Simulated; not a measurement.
# HBr (singlet): the correlation ladder at distance Br1–H2 = 2.227 Å, cc-pVDZ, part 2 of 2

Gaussian basis; cc-pVDZ, core rule «outside noble gas», up to 14 orbitals frozen. Earlier steps stand in the parts before.

### Step 13. CASSCF and NEVPT2, 2 electrons in 2 orbitals

Contents of in.yaml:

```yaml
crystal:
  periodic: [false, false, false]
  atoms:
    - {symbol: Br, position_ang: [0.000000, 0.000000, 0.000000]}
    - {symbol: H, position_ang: [0.000000, 0.000000, 2.227000]}
basis:
  gaussian: {orbitals: cc-pVDZ}
correlation: {method: sc_nevpt2, electrons: outside_noble_gas, active_space: {window: {electrons: 2, orbitals: 2}}}
```

The run is started by

```
dft run in.yaml --threads 1 --pin off --events-out ev --progress --plain --max-ram 2393MiB
```

What it wrote, cut to the lines that bear on the results:

```text
Functional definition: HF
  name "HF"
  cite "Fock, Z. Phys. 61, 126 (1930) doi:10.1007/BF01340294"
  parent pbe
[...]
359 factors; integrals over basis functions are off by at most 2.0e-3 eV
[...]
mean field -70010.87223429 eV, -2572.8520995365 hartree, gradient 2.6e-6 eV, S^2 0.000000; 0 other end points of the search recorded, 0 dependent functions left out; unrestricted orbitals would lower it
reference -70010.87223429 eV, -2572.8520995365 hartree; 18, 18 occupied and 14, 14 virtual orbitals, 359 factors
state -70012.33732875 eV, -2572.9059407649 hartree
state -70012.33732875 eV, -2572.9059407649 hartree; corrected -70015.11764887 eV, -2573.0081156447 hartree
state -70011.04061222 eV, -2572.8582873114 hartree
state -70011.04061222 eV, -2572.8582873114 hartree; corrected -70014.52163244 eV, -2572.9862124451 hartree
state -70012.33732875 eV, -2572.9059407649 hartree; corrected -70015.11764887 eV, -2573.0081156447 hartree
Total energy: -70015.11764887 eV, -2573.0081156447 hartree
```

It took 0.81 s on 1 thread of Arm Neoverse V1, shared host.

From the report: 4 determinants; active occupations 1.76, 0.24.

### Step 14. CASSCF and MRCISD+Q, 8 electrons in 5 orbitals

Contents of in.yaml:

```yaml
crystal:
  periodic: [false, false, false]
  atoms:
    - {symbol: Br, position_ang: [0.000000, 0.000000, 0.000000]}
    - {symbol: H, position_ang: [0.000000, 0.000000, 2.227000]}
basis:
  gaussian: {orbitals: cc-pVDZ}
correlation: {method: fic_mrcisd_q, electrons: outside_noble_gas, active_space: {window: {electrons: 8, orbitals: 5}, shells: [{species: Br, l: s, shell: 4}, {species: Br, l: p, shell: 4}, {species: H, l: s, shell: 1}]}}
```

Same command.

What it wrote, cut to the lines that bear on the results:

```text
Functional definition: HF
  name "HF"
  cite "Fock, Z. Phys. 61, 126 (1930) doi:10.1007/BF01340294"
  parent pbe
[...]
569 factors; integrals over basis functions are off by at most 1.7e-7 eV
[...]
mean field -70010.87223776 eV, -2572.8520996640 hartree, gradient 5.8e-6 eV, S^2 0.000000; 0 other end points of the search recorded, 0 dependent functions left out; unrestricted orbitals would lower it
reference -70010.87223776 eV, -2572.8520996640 hartree; 18, 18 occupied and 14, 14 virtual orbitals, 569 factors
state -70012.35426313 eV, -2572.9065630917 hartree
contracted CI cycle   1: correlation 0.00000000 eV, 0.0000000000 hartree, residual 1.36e1 eV
contracted CI cycle   2: correlation -2.93730027 eV, -0.1079437940 hartree, residual 2.03e0 eV
contracted CI cycle   3: correlation -3.01217553 eV, -0.1106954090 hartree, residual 4.03e-1 eV
contracted CI cycle   4: correlation -3.01523362 eV, -0.1108077916 hartree, residual 8.55e-2 eV
contracted CI cycle   5: correlation -3.01535693 eV, -0.1108123232 hartree, residual 1.46e-2 eV
contracted CI cycle   6: correlation -3.01536021 eV, -0.1108124437 hartree, residual 2.95e-3 eV
contracted CI cycle   7: correlation -3.01536034 eV, -0.1108124486 hartree, residual 6.33e-4 eV
state -70012.35426313 eV, -2572.9065630917 hartree; corrected -70015.52334384 eV, -2573.0230246598 hartree
Total energy: -70015.52334384 eV, -2573.0230246598 hartree
Checks for a lower state left out: starts, orbital_swaps
```

It took 0.84 s on 1 thread of Arm Neoverse V1, shared host.

From the report: 11 determinants; active occupations 2.00, 2.00, 2.00, 1.77, 0.23.

### Step 15. CASSCF and NEVPT2, 8 electrons in 5 orbitals

Contents of in.yaml:

```yaml
crystal:
  periodic: [false, false, false]
  atoms:
    - {symbol: Br, position_ang: [0.000000, 0.000000, 0.000000]}
    - {symbol: H, position_ang: [0.000000, 0.000000, 2.227000]}
basis:
  gaussian: {orbitals: cc-pVDZ}
correlation: {method: sc_nevpt2, electrons: outside_noble_gas, active_space: {window: {electrons: 8, orbitals: 5}, shells: [{species: Br, l: s, shell: 4}, {species: Br, l: p, shell: 4}, {species: H, l: s, shell: 1}]}}
```

Launched as before.

What it wrote:

```text
Functional definition: HF
  name "HF"
  cite "Fock, Z. Phys. 61, 126 (1930) doi:10.1007/BF01340294"
  parent pbe
  exchange = exact_x
  correlation = 0
569 factors; integrals over basis functions are off by at most 1.7e-7 eV
mean field evaluation 1: about -70009.5750 eV, gradient 1.3e1 eV
mean field evaluation 2: about -70009.5763 eV, gradient 1.3e1 eV
mean field evaluation 4: about -70010.8528 eV, gradient 1.9e0 eV
mean field evaluation 8: about -70010.8722 eV, gradient 4.8e-4 eV
mean field -70010.87223776 eV, -2572.8520996640 hartree, gradient 5.8e-6 eV, S^2 0.000000; 0 other end points of the search recorded, 0 dependent functions left out; unrestricted orbitals would lower it
reference -70010.87223776 eV, -2572.8520996640 hartree; 18, 18 occupied and 14, 14 virtual orbitals, 569 factors
state -70012.35426313 eV, -2572.9065630917 hartree
state -70012.35426313 eV, -2572.9065630917 hartree; corrected -70014.79053423 eV, -2572.9960944032 hartree
Total energy: -70014.79053423 eV, -2572.9960944032 hartree
Checks for a lower state left out: starts, orbital_swaps
```

Run time: 0.63 s. Hardware: 1 thread of Arm Neoverse V1, shared host.

From the report: 11 determinants; active occupations 2.00, 2.00, 2.00, 1.77, 0.23.

### Step 16. Full CI

Contents of in.yaml:

```yaml
crystal:
  periodic: [false, false, false]
  atoms:
    - {symbol: Br, position_ang: [0.000000, 0.000000, 0.000000]}
    - {symbol: H, position_ang: [0.000000, 0.000000, 2.227000]}
basis:
  gaussian: {orbitals: cc-pVDZ}
correlation: {method: fci, electrons: outside_noble_gas}
```

Launched as before.

What it wrote:

```text
Functional definition: HF
  name "HF"
  cite "Fock, Z. Phys. 61, 126 (1930) doi:10.1007/BF01340294"
  parent pbe
  exchange = exact_x
  correlation = 0
569 factors; integrals over basis functions are off by at most 1.7e-7 eV
mean field evaluation 1: about -70009.5750 eV, gradient 1.3e1 eV
mean field evaluation 2: about -70009.5763 eV, gradient 1.3e1 eV
mean field evaluation 4: about -70010.8528 eV, gradient 1.9e0 eV
mean field evaluation 8: about -70010.8722 eV, gradient 4.8e-4 eV
mean field -70010.87223776 eV, -2572.8520996640 hartree, gradient 5.8e-6 eV, S^2 0.000000; 0 other end points of the search recorded, 0 dependent functions left out; unrestricted orbitals would lower it
mean field evaluation 16: about -70011.6551 eV, gradient 4.9e-1 eV
14 core orbitals not correlated: weight in the atoms' cores, before any rotation towards them, 1.000 or more for the frozen orbitals, at most 0.000 for the correlated occupied ones
reference -70010.87223776 eV, -2572.8520996640 hartree; 4, 4 occupied and 14, 14 virtual orbitals, 569 factors
state -70015.50871034 eV, -2573.0224868885 hartree
Total energy: -70015.50871034 eV, -2573.0224868885 hartree
```

Wall time 12 s (1 thread of Arm Neoverse V1, shared host); peak memory 0.27 GiB.

From the report: 2,342,800 determinants, symmetry A1.

### Step 17. Natural occupations

Natural occupations of the FCI state about the gap (report; correlated orbitals 1 to 10): 1.979, 1.964, 1.964, 1.778, 0.218, 0.015, 0.015, 0.014, 0.014, 0.012. The count of effectively unpaired electrons, Σ n²(2 − n)², is 0.32; a single determinant of this spin has 0.

### Step 18. The ladder

The yardstick is full CI for this spin, exact in this basis with these frozen cores. Rows without a time come out of other runs: HF, MP2 and CCSD of CCSD(T), CCSDT of CCSDT(Q), CASSCF and MRCISD of the multireference runs. The times of RCCSD(T), UCCSD(T) include forces.

Differences are taken before rounding.

| method | energy from the lowest RHF (kJ/mol) | from FCI (kJ/mol) | time |
| --- | --- | --- | --- |
| RHF | 0.0 | +447.4 |  |
| UHF | -76.4 | +371.0 |  |
| RMP2 | -362.2 | +85.2 |  |
| UMP2 | -342.1 | +105.2 |  |
| CISD | -404.8 | +42.5 | 0.48 s |
| RCCSD | -432.0 | +15.4 |  |
| UCCSD | -426.0 | +21.4 |  |
| RCCSD(T) | -444.8 | +2.5 | 0.63 s |
| UCCSD(T) | -439.8 | +7.6 | 2.1 s |
| BCCD(T) | -444.7 | +2.6 | 0.51 s |
| RCCSDT | -446.1 | +1.3 |  |
| UCCSDT | -445.7 | +1.7 |  |
| CISDTQ | -446.1 | +1.2 | 1.4 s |
| RCCSDT(Q) | -447.3 | +0.1 | 1 s |
| UCCSDT(Q) | -447.0 | +0.3 | 4.9 s |
| RCCSDTQ | -447.3 | +0.1 | 3.9 s |
| UCCSDTQ | -447.0 | +0.3 | 28 s |
| CASSCF pair | -141.4 | +306.0 |  |
| NEVPT2 pair | -409.6 | +37.7 | 0.81 s |
| CASSCF valence | -143.0 | +304.4 |  |
| NEVPT2 valence | -378.1 | +69.3 | 0.63 s |
| MRCISD valence | -433.9 | +13.4 |  |
| MRCISD+Q valence | -448.8 | -1.4 | 0.84 s |
| FCI | -447.4 | 0 | 12 s |

Among the levels timed on like hardware and quicker than the yardstick, those that no quicker one beats, quickest first: CISD (0.48 s, +42.5 kJ/mol); BCCD(T) (0.51 s, +2.6 kJ/mol); RCCSD(T) (0.63 s, +2.5 kJ/mol); MRCISD+Q valence (0.84 s, -1.4 kJ/mol); RCCSDT(Q) (1 s, +0.1 kJ/mol); RCCSDTQ (3.9 s, +0.1 kJ/mol).

Not comparable, so not listed: CASSCF and MRCISD+Q, 2 electrons in 2 orbitals (they don't share determinant, frozen orbitals or solution with the rows shown, or repeat one).

### Step 19. Results

The summary covers parts 1 to 2.

| quantity | value |
| --- | --- |
| FCI below the RHF energy | -4.6365 eV |
| RMP2 from FCI | +85.2 kJ/mol |
| UMP2 from FCI | +105.2 kJ/mol |
| RCCSD from FCI | +15.4 kJ/mol |
| RCCSD(T) from FCI | +2.5 kJ/mol |
| UCCSD(T) from FCI | +7.6 kJ/mol |
| RCCSDT(Q) from FCI | +0.1 kJ/mol |
| UCCSDT(Q) from FCI | +0.3 kJ/mol |
| NEVPT2 pair from FCI | +37.7 kJ/mol |
| NEVPT2 valence from FCI | +69.3 kJ/mol |
| MRCISD+Q valence from FCI | -1.4 kJ/mol |
| levels within 1 kcal/mol (43 meV) | RCCSD(T), BCCD(T), RCCSDT, UCCSDT, CISDTQ, RCCSDT(Q), UCCSDT(Q), RCCSDTQ, UCCSDTQ, MRCISD+Q valence |
| T1 diagnostic | 0.017 |
| effectively unpaired electrons | 0.32 |

In words: RCCSD(T) lands +2.5 kJ/mol from the yardstick (0.6 % of the correlation energy). CCSD(T) misses by +2.5 kJ/mol on the restricted determinant and by +7.6 kJ/mol on the unrestricted one; the two need not hold the same state or core. MRCISD+Q valence falls below full CI: the +Q correction isn't variational, and the cores differ from full CI's. The occupations show some static correlation. Of the multireference levels listed MRCISD+Q valence comes nearest in total energy (-1.4 kJ/mol), which doesn't show that its space is the better one. These misses are within one basis, not against nature.

RCCSDTQ reaches 0.1 kJ/mol from the reference in 3.9 s, where FCI took 12 s; the quickest level in the cost chart, CISD, takes 0.48 s and misses by 42.5 kJ/mol.
